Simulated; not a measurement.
# ScAl2: convergence and cost

This session on ScAl2 sets out to test the smearing width on a coarse mesh, then test the level of the exchange-correlation grid.

Computed with an electronic-structure code (DFT r2SCAN, scalar-relativistic, plane waves, PAW, unless a step's input says otherwise).

1 further run of the same task is left out (set aside as unsound or not needed). Runs told in other sessions of the task aren't counted.

**1. The structure to begin with**

It takes space group Fd-3m (No. 227, cubic). Conventional cell: a = 7.555 Å, b = 7.555 Å, c = 7.555 Å, α = 90.00°, β = 90.00°, γ = 90.00°. Sc (site symmetry -43m) has 12 Al at 3.13 Å and 4 Sc at 3.27 Å in its first shell of neighbours. Al (site symmetry -3m) is surrounded by 6 Al at 2.67 Å and 6 Sc at 3.13 Å.

As a file:

```
CELL_PARAMETERS angstrom
0.00000 3.77765 3.77765
3.77765 0.00000 3.77765
3.77765 3.77765 0.00000
ATOMIC_POSITIONS crystal
Sc 0.50000 0.50000 0.50000
Sc 0.75000 0.75000 0.75000
Al 0.12500 0.12500 0.12500
Al 0.62500 0.12500 0.12500
Al 0.12500 0.62500 0.12500
Al 0.12500 0.12500 0.62500
```

Source of the structure: the Materials Project (structure only). It is taken as it stands there.

**2. The base run, which the others are set against**

input.yaml

```yaml
crystal:
  lattice:
    - [0.0, 3.7776526849, 3.7776526849]
    - [3.7776526849, 0.0, 3.7776526849]
    - [3.7776526849, 3.7776526849, 0.0]
  atoms:
    - { symbol: Sc, position: [0.5, 0.5, 0.5] }
    - { symbol: Sc, position: [0.75, 0.75, 0.75] }
    - { symbol: Al, position: [0.125, 0.125, 0.125] }
    - { symbol: Al, position: [0.625, 0.125, 0.125] }
    - { symbol: Al, position: [0.125, 0.625, 0.125] }
    - { symbol: Al, position: [0.125, 0.125, 0.625] }
basis:
  ecutwfc: 500
kpoints:
  mp_grid: { grid: [8, 8, 8] }
hamiltonian:
  xc: r2scan
scf:
  occupations: { method: gaussian, width: 0.1 }
output:
  forces: true
  stress: true
  eigenvalues: true
  populations: true
  write_density: true
  write_potential: true
  elf: true
  volumetric_format: npy
```

Its results, from an earlier run: -1074.3397 eV/atom at zero smearing, pressure 0.03 GPa, largest force 0.000 eV/Å, no gap on the mesh, in 6 SCF cycles and 27 s.

**3. Smearing width on a coarse mesh set to Gaussian 0.01 eV**

Edit input.yaml of step 2 so:

```diff
@@ -15,3 +15,3 @@
 kpoints:
-  mp_grid: { grid: [8, 8, 8] }
+  mp_grid: { grid: [4, 4, 4] }
 hamiltonian:
@@ -19,3 +19,3 @@
 scf:
-  occupations: { method: gaussian, width: 0.1 }
+  occupations: { method: gaussian, width: 0.01 }
 output:
@@ -24,6 +24 @@
   eigenvalues: true
-  populations: true
-  write_density: true
-  write_potential: true
-  elf: true
-  volumetric_format: npy
```

Started as:

```
> dft run input.yaml --threads 1 --pin off --max-ram 2560MiB --backend cpu --events-out ev --progress --plain --runs-dir out
```

Standard output, cut to the lines that bear on the results:

```text
Warning: RAYON_NUM_THREADS=1 ignored (pool sized by the plan → 1); use --threads N
[...]
Pseudopotentials: kind: paw
Pseudopotential: Sc, paw, valence charge 11, recommended cutoff 500 eV (meta_gga), Sc.paw
Pseudopotential: Al, paw, valence charge 3, recommended cutoff 500 eV (meta_gga), Al.paw
Functional definition: r2SCAN
[...]
Crystal: 6 atoms, lattice volume = 107.819 Å³
Basis set: ecut = 500 eV, 2733 PW (Γ), exchange–correlation on 160×160×160 points (64 copies of the dense FFT grid, shifted against one another)
Bands: 23, of which v1, the nominal top of the filled ones, is band 17 counted from 1 (16 counted from 0)
Symmetry: 48 space group operations
Space group: Fd-3m (ITA 227), of the structure as read, at distance tolerance 4.8e-5 Å
k-points: 8 of 64
[...]
SCF iter   1: F=—  HF=-6446.110576 eV  |F-HF|=—  |Δ(HF+E_count)|=         —  Δρ=9.52e-3  dr2=1.39e-1  dr2_τ=3.08e-2  ethr=1.77e-3  ⟨swp⟩=7.1  Hψ=967  notcnv=0
[...]
SCF iter   7: F=-6446.160627 eV  HF=-6446.160627 eV  |F-HF|=1.27e-8  |Δ(HF+E_count)|=   2.95e-8  Δρ=3.38e-6  dr2=2.14e-8  dr2_τ=3.92e-10  ethr=2.94e-10  ⟨swp⟩=5.1  Hψ=533  notcnv=0
[...]
SCF converged after 7 iterations
Free energy (F): -6446.160627 eV
[...]
E sigma→0 (E₀):  -6446.159964 eV
Entropy (-TS):   -0.001325 eV (-0.221 meV/atom)
Fermi energy:    9.122064 eV
[...]
--- Forces (eV/Å), atoms counted from 1 ---
  atom   1  Sc    -0.00000000     0.00000000     0.00000000
  atom   2  Sc     0.00000000    -0.00000000    -0.00000000
  atom   3  Al    -0.00000000     0.00000000     0.00000000
  atom   4  Al    -0.00000000     0.00000000    -0.00000000
  atom   5  Al    -0.00000000     0.00000000     0.00000000
  atom   6  Al    -0.00000000     0.00000000    -0.00000000
[...]
--- Stress (GPa, compression-positive) ---
        0.145691       0.000000      -0.000000
        0.000000       0.145691      -0.000000
       -0.000000      -0.000000       0.145691
  P = ⅓ Tr σ = 0.1457 GPa (1.457 kbar)
--- Band table (eV; the first three rows and the last of 8) ---
  k-point 0: bands = ["-42.4463", "-42.4058", "-20.1370", "-20.1370", "-20.1370", "-20.0268", "-20.0268", "-20.0268", "-1.1950", "4.7749", "6.3056", "6.3056", "6.3056", "6.5736", "6.5736", "6.5736", "7.2608", "7.2608", "9.4968", "11.2958", "11.2958", "11.2958"]
[...]
```

It took 10 s on 1 thread of Intel Xeon at 2.50GHz (Skylake/Cascade Lake), shared host; peak memory 0.63 GiB.

Result: -1074.3600 eV/atom at zero smearing, pressure 0.15 GPa and no gap on the mesh.

**4. Smearing width on a coarse mesh: Gaussian 0.05 eV**

Edit input.yaml of step 3 so:

```diff
@@ -19,3 +19,3 @@
 scf:
-  occupations: { method: gaussian, width: 0.01 }
+  occupations: { method: gaussian, width: 0.05 }
 output:
```

Started as:

```
> dft run input.yaml --threads 1 --pin off --max-ram 2560MiB --backend cpu --events-out ev --progress --plain --runs-dir out
```

Standard output, cut to the lines that bear on the results:

```text
Warning: RAYON_NUM_THREADS=1 ignored (pool sized by the plan → 1); use --threads N
[...]
[... 4 set-up lines as earlier in the session ...]
[...]
Crystal: 6 atoms, lattice volume = 107.819 Å³
Basis set: ecut = 500 eV, 2733 PW (Γ), exchange–correlation on 160×160×160 points (64 copies of the dense FFT grid, shifted against one another)
Bands: 23, of which v1, the nominal top of the filled ones, is band 17 counted from 1 (16 counted from 0)
[... 2 set-up lines as earlier in the session ...]
k-points: 8 of 64
[...]
SCF iter   1: F=—  HF=-6446.115876 eV  |F-HF|=—  |Δ(HF+E_count)|=         —  Δρ=9.52e-3  dr2=1.39e-1  dr2_τ=3.08e-2  ethr=1.77e-3  ⟨swp⟩=6.8  Hψ=966  notcnv=0
[...]
SCF iter   7: F=-6446.165927 eV  HF=-6446.165927 eV  |F-HF|=1.32e-8  |Δ(HF+E_count)|=   3.08e-8  Δρ=3.41e-6  dr2=2.19e-8  dr2_τ=3.99e-10  ethr=2.94e-10  ⟨swp⟩=8.5  Hψ=685  notcnv=0
[...]
SCF converged after 7 iterations
Free energy (F): -6446.165927 eV
[...]
E sigma→0 (E₀):  -6446.162614 eV
Entropy (-TS):   -0.006625 eV (-1.104 meV/atom)
Fermi energy:    9.149426 eV
[...]
--- Forces (eV/Å), atoms counted from 1 ---
  atom   1  Sc     0.00000000    -0.00000000     0.00000000
  atom   2  Sc    -0.00000000    -0.00000000     0.00000000
  atom   3  Al    -0.00000000     0.00000000     0.00000000
  atom   4  Al     0.00000000    -0.00000000    -0.00000000
  atom   5  Al    -0.00000000    -0.00000000     0.00000000
  atom   6  Al    -0.00000000     0.00000000    -0.00000000
[...]
--- Stress (GPa, compression-positive) ---
        0.145690      -0.000000      -0.000000
        0.000000       0.145690      -0.000000
       -0.000000       0.000000       0.145690
  P = ⅓ Tr σ = 0.1457 GPa (1.457 kbar)
--- Band table (eV; the first three rows and the last of 8) ---
[... band rows left out ...]
[...]
```

Run time: 11 s. Hardware: 1 thread of Intel Xeon at 2.50GHz (Skylake/Cascade Lake), shared host; peak memory 0.63 GiB.

Result: -1074.3604 eV/atom at zero smearing, pressure 0.15 GPa and no gap on the mesh.

**5. Smearing width on a coarse mesh set to Gaussian 0.2 eV**

Edit input.yaml of step 4 so:

```diff
@@ -19,3 +19,3 @@
 scf:
-  occupations: { method: gaussian, width: 0.05 }
+  occupations: { method: gaussian, width: 0.2 }
 output:
```

Started as:

```
> dft run input.yaml --threads 1 --pin off --max-ram 2560MiB --backend cpu --events-out ev --progress --plain --runs-dir out
```

Standard output, cut to the lines that bear on the results:

```text
Warning: RAYON_NUM_THREADS=1 ignored (pool sized by the plan → 1); use --threads N
[...]
[... 4 set-up lines as earlier in the session ...]
[...]
Crystal: 6 atoms, lattice volume = 107.819 Å³
Basis set: ecut = 500 eV, 2733 PW (Γ), exchange–correlation on 160×160×160 points (64 copies of the dense FFT grid, shifted against one another)
Bands: 23, of which v1, the nominal top of the filled ones, is band 17 counted from 1 (16 counted from 0)
[... 2 set-up lines as earlier in the session ...]
k-points: 8 of 64
[...]
SCF iter   1: F=—  HF=-6446.139947 eV  |F-HF|=—  |Δ(HF+E_count)|=         —  Δρ=9.55e-3  dr2=1.41e-1  dr2_τ=3.08e-2  ethr=1.77e-3  ⟨swp⟩=6.0  Hψ=914  notcnv=0
[...]
SCF iter   7: F=-6446.189299 eV  HF=-6446.189299 eV  |F-HF|=1.42e-8  |Δ(HF+E_count)|=   4.31e-8  Δρ=3.73e-6  dr2=2.48e-8  dr2_τ=4.77e-10  ethr=2.94e-10  ⟨swp⟩=7.0  Hψ=687  notcnv=0
[...]
SCF converged after 7 iterations
Free energy (F): -6446.189299 eV
[...]
E sigma→0 (E₀):  -6446.167431 eV
Entropy (-TS):   -0.043735 eV (-7.289 meV/atom)
Fermi energy:    9.226118 eV
[...]
--- Forces (eV/Å), atoms counted from 1 ---
  atom   1  Sc    -0.00000000    -0.00000000     0.00000000
  atom   2  Sc     0.00000000     0.00000000    -0.00000000
  atom   3  Al    -0.00000000     0.00000000     0.00000000
  atom   4  Al    -0.00000000    -0.00000000    -0.00000000
  atom   5  Al    -0.00000000    -0.00000000     0.00000000
  atom   6  Al    -0.00000000     0.00000000    -0.00000000
[...]
--- Stress (GPa, compression-positive) ---
        0.151406      -0.000000      -0.000000
       -0.000000       0.151406      -0.000000
       -0.000000       0.000000       0.151406
  P = ⅓ Tr σ = 0.1514 GPa (1.514 kbar)
--- Band table (eV; the first three rows and the last of 8) ---
[... band rows left out ...]
[...]
```

Wall time 11 s (1 thread of Intel Xeon at 2.50GHz (Skylake/Cascade Lake), shared host); peak memory 0.64 GiB.

This run gives -1074.3612 eV/atom at zero smearing, pressure 0.15 GPa and no gap on the mesh.

**6. Smearing width on a coarse mesh set to Gaussian 0.4 eV**

Edit input.yaml of step 5 so:

```diff
@@ -19,3 +19,3 @@
 scf:
-  occupations: { method: gaussian, width: 0.2 }
+  occupations: { method: gaussian, width: 0.4 }
 output:
```

Started as:

```
> dft run input.yaml --threads 1 --pin off --max-ram 2560MiB --backend cpu --events-out ev --progress --plain --runs-dir out
```

Standard output, cut to the lines that bear on the results:

```text
Warning: RAYON_NUM_THREADS=1 ignored (pool sized by the plan → 1); use --threads N
[...]
[... 4 set-up lines as earlier in the session ...]
[...]
Crystal: 6 atoms, lattice volume = 107.819 Å³
Basis set: ecut = 500 eV, 2733 PW (Γ), exchange–correlation on 160×160×160 points (64 copies of the dense FFT grid, shifted against one another)
Bands: 23, of which v1, the nominal top of the filled ones, is band 17 counted from 1 (16 counted from 0)
[... 2 set-up lines as earlier in the session ...]
k-points: 8 of 64
[...]
SCF iter   1: F=—  HF=-6446.210802 eV  |F-HF|=—  |Δ(HF+E_count)|=         —  Δρ=9.32e-3  dr2=1.35e-1  dr2_τ=3.07e-2  ethr=1.77e-3  ⟨swp⟩=5.8  Hψ=892  notcnv=0
[...]
SCF iter   7: F=-6446.261752 eV  HF=-6446.261752 eV  |F-HF|=2.50e-9  |Δ(HF+E_count)|=   3.57e-8  Δρ=1.94e-6  dr2=7.03e-9  dr2_τ=3.03e-10  ethr=2.94e-10  ⟨swp⟩=3.0  Hψ=497  notcnv=0
[...]
SCF converged after 7 iterations
Free energy (F): -6446.261752 eV
[...]
E sigma→0 (E₀):  -6446.162078 eV
Entropy (-TS):   -0.199348 eV (-33.225 meV/atom)
Fermi energy:    9.214016 eV
[...]
--- Forces (eV/Å), atoms counted from 1 ---
  atom   1  Sc    -0.00000000    -0.00000000     0.00000000
  atom   2  Sc    -0.00000000     0.00000000    -0.00000000
  atom   3  Al    -0.00000000     0.00000000    -0.00000000
  atom   4  Al    -0.00000000     0.00000000    -0.00000000
  atom   5  Al    -0.00000000     0.00000000     0.00000000
  atom   6  Al    -0.00000000     0.00000000    -0.00000000
[...]
--- Stress (GPa, compression-positive) ---
        0.236400      -0.000000      -0.000000
       -0.000000       0.236400       0.000000
        0.000000      -0.000000       0.236400
  P = ⅓ Tr σ = 0.2364 GPa (2.364 kbar)
--- Band table (eV; the first three rows and the last of 8) ---
[... band rows left out ...]
[...]
```

It took 11 s on 1 thread of Intel Xeon at 2.50GHz (Skylake/Cascade Lake), shared host; peak memory 0.64 GiB.

Read-out: -1074.3603 eV/atom at zero smearing, pressure 0.24 GPa and no gap on the mesh.

(Continued in part 2 of 2.)
